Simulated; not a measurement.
# SbAs (Stibarsen): how the settings move a single-point run, part 2 of 2

Question: which choices in the input matter for SbAs (Stibarsen)?

Reference level DFT, HSE06, plane waves, PAW.

### Step 7. Changing settings: exchange pbe, correlation pbe, coeff 0.15, omega 0.2078

File input.yaml:

```yaml
crystal:
  lattice:
    - [2.0430915069, 1.1795794315, 3.383310089]
    - [-2.0430915069, 1.1795794315, 3.383310089]
    - [0.0, -2.359158863, 3.383310089]
  atoms:
    - { symbol: Sb, position: [0.5, 0.5, 0.5] }
    - { symbol: As, position: [0.0, 0.0, 0.0] }
kpoints:
  mp_grid: { grid: [4, 4, 4] }
hamiltonian:
  xc:
    exchange: pbe
    correlation: pbe
    exx: { coeff: 0.15, omega: 0.2078 }
scf:
  occupations: { method: fermi_dirac, width: 0.02 }
  n_extra_bands: 4
output:
  forces: true
  stress: true
  eigenvalues: true
```

Started as:

```console
$ dft run input.yaml --threads 4 --pin off --max-ram 3686MiB --backend cpu --events-out ev --progress --plain --runs-dir out
```

Standard output, cut to the lines that bear on the results:

```text
Warning: output.stress: scf.convergence.dr2_threshold = 1e-7 eV (the SCF's general default) is looser than the 2e-10 eV advised for a printed stress (1e-10 eV for each atom of the cell: 2). What an SCF threshold leaves in a stress goes as its square root, and in the free energy as the [...]
Warning: output.stress: scf.exx.energy_threshold = 1e-6 eV is looser than the 2e-8 eV advised for a stress under a hybrid functional (1e-8 eV for each atom of the cell: 2). Every SCF of the exchange loop can meet its threshold on dr2 while the loop round them stops early: no threshold on [...]
Warning: RAYON_NUM_THREADS=4 ignored (pool sized by the plan → 4); use --threads N
scf.n_extra_bands = 4 over 15 filled bands (N_el = 30.0): the run solves 19 bands
[...]
Pseudopotentials: kind: paw
Pseudopotential: Sb, paw, valence charge 15, recommended cutoff 420 eV (normal), Sb.paw
Pseudopotential: As, paw, valence charge 15, recommended cutoff 420 eV (normal), As.paw
Functional definition: unnamed
[...]
Crystal: 2 atoms, lattice volume = 48.922 Å³
Basis set: ecut = 420 eV, 941 PW (Γ), exchange–correlation on 60×60×60 points (8 copies of the dense FFT grid, shifted against one another)
[...]
hybrid outer 2: dexx = +4.599e-8 eV, tail = 2.41e-8 eV, Δε = 8.24e-4 eV (about 8.73e-5 eV left of the loop's levels)
hybrid SCF converged: 2 outer / 8 inner (+7 warm-up), last move |dexx| = 4.60e-8 eV, tail = 2.41e-8 eV
Stability not checked: this state was not tested for a lower state beside it, because the functional holds exact exchange (a hybrid, or Hartree-Fock), whose exchange loop this test does not read (fock_operator; see scf.lower_state_search)
Free energy (F): -11343.703442 eV
Frozen-core exchange: fock
[...]
E sigma→0 (E₀):  -11343.702652 eV
Entropy (-TS):   -0.001579 eV (-0.790 meV/atom)
Fermi energy:    10.728680 eV
[...]
--- Forces (eV/Å), atoms counted from 1 ---
  atom   1  Sb     0.00000000     0.00000000    -0.00000000
  atom   2  As     0.00000000    -0.00000000     0.00000000
[...]
--- Stress (GPa, compression-positive) ---
       -0.786572      -0.000000       0.000000
       -0.000000      -0.786572       0.000000
        0.000000       0.000000      -0.938066
  P = ⅓ Tr σ = -0.8371 GPa (-8.371 kbar)
--- Band table (eV; the first three rows and the last of 13) ---
  k-point 0: bands = ["-27.3078", "-27.3078", "-27.3032", "-27.2974", "-27.2974", "-19.9815", "-19.9815", "-19.9797", "-19.9691", "-19.9691", "-3.8458", "5.7444", "8.6946", "8.8738", "8.8738", "14.8910", "14.8910", "14.9589", "16.3397"]
[...]
```

It took 12 s on 4 threads of an x86-64 CPU, shared host; peak memory 0.9 GiB.

A change of functional puts the total energy on another scale; the pressure goes from -1.9 to -0.8 GPa. At this fixed cell a higher pressure means that this functional prefers a larger volume than the reference.

### Step 8. Changing settings: q_mesh [2, 2, 2]

File input.yaml:

```yaml
crystal:
  lattice:
    - [2.0430915069, 1.1795794315, 3.383310089]
    - [-2.0430915069, 1.1795794315, 3.383310089]
    - [0.0, -2.359158863, 3.383310089]
  atoms:
    - { symbol: Sb, position: [0.5, 0.5, 0.5] }
    - { symbol: As, position: [0.0, 0.0, 0.0] }
kpoints:
  mp_grid: { grid: [4, 4, 4] }
hamiltonian:
  xc: hse06
scf:
  occupations: { method: fermi_dirac, width: 0.02 }
  n_extra_bands: 4
  exx: { q_mesh: [2, 2, 2] }
output:
  forces: true
  stress: true
  eigenvalues: true
```

Started as:

```console
$ dft run input.yaml --threads 4 --pin off --max-ram 3686MiB --backend cpu --events-out ev --progress --plain --runs-dir out
```

Standard output, cut to the lines that bear on the results:

```text
Warning: scf.exx.q_mesh [2, 2, 2] is not taken up, since a mesh coarser than the k-mesh can give wrong forces and states. The exchange is summed over the k-mesh [4, 4, 4], as with the key left out
Warning: output.stress: scf.convergence.dr2_threshold = 1e-7 eV (the SCF's general default) is looser than the 2e-10 eV advised for a printed stress (1e-10 eV for each atom of the cell: 2). What an SCF threshold leaves in a stress goes as its square root, and in the free energy as the [...]
Warning: output.stress: scf.exx.energy_threshold = 1e-6 eV is looser than the 2e-8 eV advised for a stress under a hybrid functional (1e-8 eV for each atom of the cell: 2). Every SCF of the exchange loop can meet its threshold on dr2 while the loop round them stops early: no threshold on [...]
Warning: RAYON_NUM_THREADS=4 ignored (pool sized by the plan → 4); use --threads N
scf.n_extra_bands = 4 over 15 filled bands (N_el = 30.0): the run solves 19 bands
[...]
[... 4 set-up lines as earlier in the session ...]
[...]
Crystal: 2 atoms, lattice volume = 48.922 Å³
[...]
Frozen-core exchange: fock
[...]
SCF iter   5: F=-11345.819360 eV  HF=-11345.819360 eV  |F-HF|=5.57e-10  |Δ(HF+E_count)|=   4.91e-9  Δρ=9.29e-7  dr2=3.99e-10  ethr=4.42e-11  ⟨swp⟩=3.2  Hψ=511  notcnv=0
[...]
hybrid outer 2: dexx = +3.666e-7 eV, tail = 1.82e-8 eV, Δε = 2.15e-3 eV (about 7.30e-5 eV left of the loop's levels)
hybrid SCF converged: 2 outer / 10 inner (+7 warm-up), last move |dexx| = 3.67e-7 eV, tail = 1.82e-8 eV
Stability not checked: this state was not tested for a lower state beside it, because the functional holds exact exchange (a hybrid, or Hartree-Fock), whose exchange loop this test does not read (fock_operator; see scf.lower_state_search)
Free energy (F): -11345.819360 eV
Frozen-core exchange: fock
[...]
E sigma→0 (E₀):  -11345.818642 eV
Entropy (-TS):   -0.001435 eV (-0.718 meV/atom)
Fermi energy:    10.720026 eV
[...]
--- Forces (eV/Å), atoms counted from 1 ---
  atom   1  Sb     0.00000000     0.00000000    -0.00000000
  atom   2  As     0.00000000     0.00000000    -0.00000000
[...]
--- Stress (GPa, compression-positive) ---
       -1.810954       0.000000       0.000000
        0.000000      -1.810954       0.000000
       -0.000000       0.000000      -2.128957
  P = ⅓ Tr σ = -1.9170 GPa (-19.170 kbar)
--- Band table (eV; the first three rows and the last of 13) ---
  k-point 0: bands = ["-28.8956", "-28.8956", "-28.8893", "-28.8836", "-28.8836", "-21.0599", "-21.0599", "-21.0548", "-21.0440", "-21.0440", "-4.5340", "5.5797", "8.5127", "8.6950", "8.6950", "15.0703", "15.0703", "15.1448", "16.4693"]
[...]
```

Run time: 12 s. Hardware: 4 threads of an x86-64 CPU, shared host; peak memory 0.9 GiB.

The log says that the typed q mesh is not taken up, so this run repeats the reference.

### Step 9. Changed: occupations.method gaussian, occupations.width 0.05

File input.yaml:

```yaml
crystal:
  lattice:
    - [2.0430915069, 1.1795794315, 3.383310089]
    - [-2.0430915069, 1.1795794315, 3.383310089]
    - [0.0, -2.359158863, 3.383310089]
  atoms:
    - { symbol: Sb, position: [0.5, 0.5, 0.5] }
    - { symbol: As, position: [0.0, 0.0, 0.0] }
kpoints:
  mp_grid: { grid: [4, 4, 4] }
hamiltonian:
  xc: hse06
scf:
  occupations: { method: gaussian, width: 0.05 }
  n_extra_bands: 4
output:
  forces: true
  stress: true
  eigenvalues: true
```

Started as:

```console
$ dft run input.yaml --threads 4 --pin off --max-ram 3686MiB --backend cpu --events-out ev --progress --plain --runs-dir out
```

Standard output, cut to the lines that bear on the results:

```text
Warning: output.stress: scf.convergence.dr2_threshold = 1e-7 eV (the SCF's general default) is looser than the 2e-10 eV advised for a printed stress (1e-10 eV for each atom of the cell: 2). What an SCF threshold leaves in a stress goes as its square root, and in the free energy as the [...]
Warning: output.stress: scf.exx.energy_threshold = 1e-6 eV is looser than the 2e-8 eV advised for a stress under a hybrid functional (1e-8 eV for each atom of the cell: 2). Every SCF of the exchange loop can meet its threshold on dr2 while the loop round them stops early: no threshold on [...]
Warning: RAYON_NUM_THREADS=4 ignored (pool sized by the plan → 4); use --threads N
scf.n_extra_bands = 4 over 15 filled bands (N_el = 30.0): the run solves 19 bands
[...]
[... 4 set-up lines as earlier in the session ...]
[...]
Crystal: 2 atoms, lattice volume = 48.922 Å³
Basis set: ecut = 420 eV, 941 PW (Γ), exchange–correlation on 60×60×60 points (8 copies of the dense FFT grid, shifted against one another)
[...]
hybrid outer 2: dexx = +3.495e-7 eV, tail = 1.76e-8 eV, Δε = 2.13e-3 eV (about 7.17e-5 eV left of the loop's levels)
hybrid SCF converged: 2 outer / 10 inner (+8 warm-up), last move |dexx| = 3.50e-7 eV, tail = 1.76e-8 eV
Stability not checked: this state was not tested for a lower state beside it, because the functional holds exact exchange (a hybrid, or Hartree-Fock), whose exchange loop this test does not read (fock_operator; see scf.lower_state_search)
Free energy (F): -11345.819342 eV
Frozen-core exchange: fock
[...]
E sigma→0 (E₀):  -11345.818693 eV
Entropy (-TS):   -0.001297 eV (-0.648 meV/atom)
Fermi energy:    10.721308 eV
[...]
--- Forces (eV/Å), atoms counted from 1 ---
  atom   1  Sb     0.00000000    -0.00000000    -0.00000000
  atom   2  As     0.00000000     0.00000000    -0.00000000
[...]
--- Stress (GPa, compression-positive) ---
       -1.809824      -0.000000       0.000000
       -0.000000      -1.809824       0.000000
        0.000000       0.000000      -2.135986
  P = ⅓ Tr σ = -1.9185 GPa (-19.185 kbar)
--- Band table (eV; the first three rows and the last of 13) ---
  k-point 0: bands = ["-28.8966", "-28.8966", "-28.8903", "-28.8846", "-28.8846", "-21.0595", "-21.0595", "-21.0543", "-21.0435", "-21.0435", "-4.5342", "5.5794", "8.5126", "8.6948", "8.6948", "15.0702", "15.0702", "15.1447", "16.4693"]
[...]
```

Run time: 11 s. Hardware: 4 threads of an x86-64 CPU, shared host; peak memory 0.89 GiB.

Changing the smearing leaves the energy as it was (0.0 meV/atom).

### Step 10. All runs together

This closing draws on all 2 parts.

```csv
run,ending,energy change,pressure (GPa),gap (eV),force (eV/Å),cycles,time
reference,converged,0,-1.9,0.00,0.00,17,10 s
"1: mp_grid.grid [6, 6, 6], xc pbe, accuracy low",converged,not comparable,1.5,0.00,0.00,6,0.8 s
2: xc hiss,refused,-,-,-,-,-,1.9 s
3: xc hf,converged,not comparable,3.0,0.00,0.00,76,30 s
"4: exchange pbe, correlation pbe, coeff 0.15, omega 0.2078",converged,not comparable,-0.8,0.00,0.00,15,12 s
"5: q_mesh [2, 2, 2]",converged,-,-1.9,0.00,0.00,17,12 s
"6: occupations.method gaussian, occupations.width 0.05",converged,0.0 meV/atom (σ→0),-1.9,0.00,0.00,-,11 s
```

Times don't compare one to one where runs were asked for different outputs or read a saved state (see the inputs); cycles may leave out searches for a lower state.

Residual by cycle in the longest SCF loop of each run; runs are numbered as in the table. The quantity is the density residual dr2, in eV.

```csv
cycle,reference,run 1,run 3,run 4,run 5,run 6
1,0.0153,7.6e-4,0.114,0.0148,0.0153,0.0153
3,4.0e-5,3.9e-5,0.00508,2.9e-5,4.0e-5,3.9e-5
4,3.6e-6,2.4e-6,0.00467,3.5e-6,3.6e-6,3.9e-6
6,1.8e-8,2.2e-9,0.00457,2.2e-8,1.8e-8,2.3e-8
8,-,-,0.00197,-,-,4.1e-11
10,-,-,0.00194,-,-,-
11,-,-,0.00154,-,-,-
13,-,-,8.8e-4,-,-,-
15,-,-,7.7e-4,-,-,-
17,-,-,5.5e-4,-,-,-
18,-,-,1.6e-4,-,-,-
20,-,-,2.2e-6,-,-,-
```

**Reading.** «occupations.method gaussian, occupations.width 0.05» leaves the energy as it was. Of the variants the dearest is «xc hf» (30 s), the cheapest «mp_grid.grid [6, 6, 6], xc pbe, accuracy low» (0.8 s), on a shared host. 1 of the 6 altered inputs did not end normally.
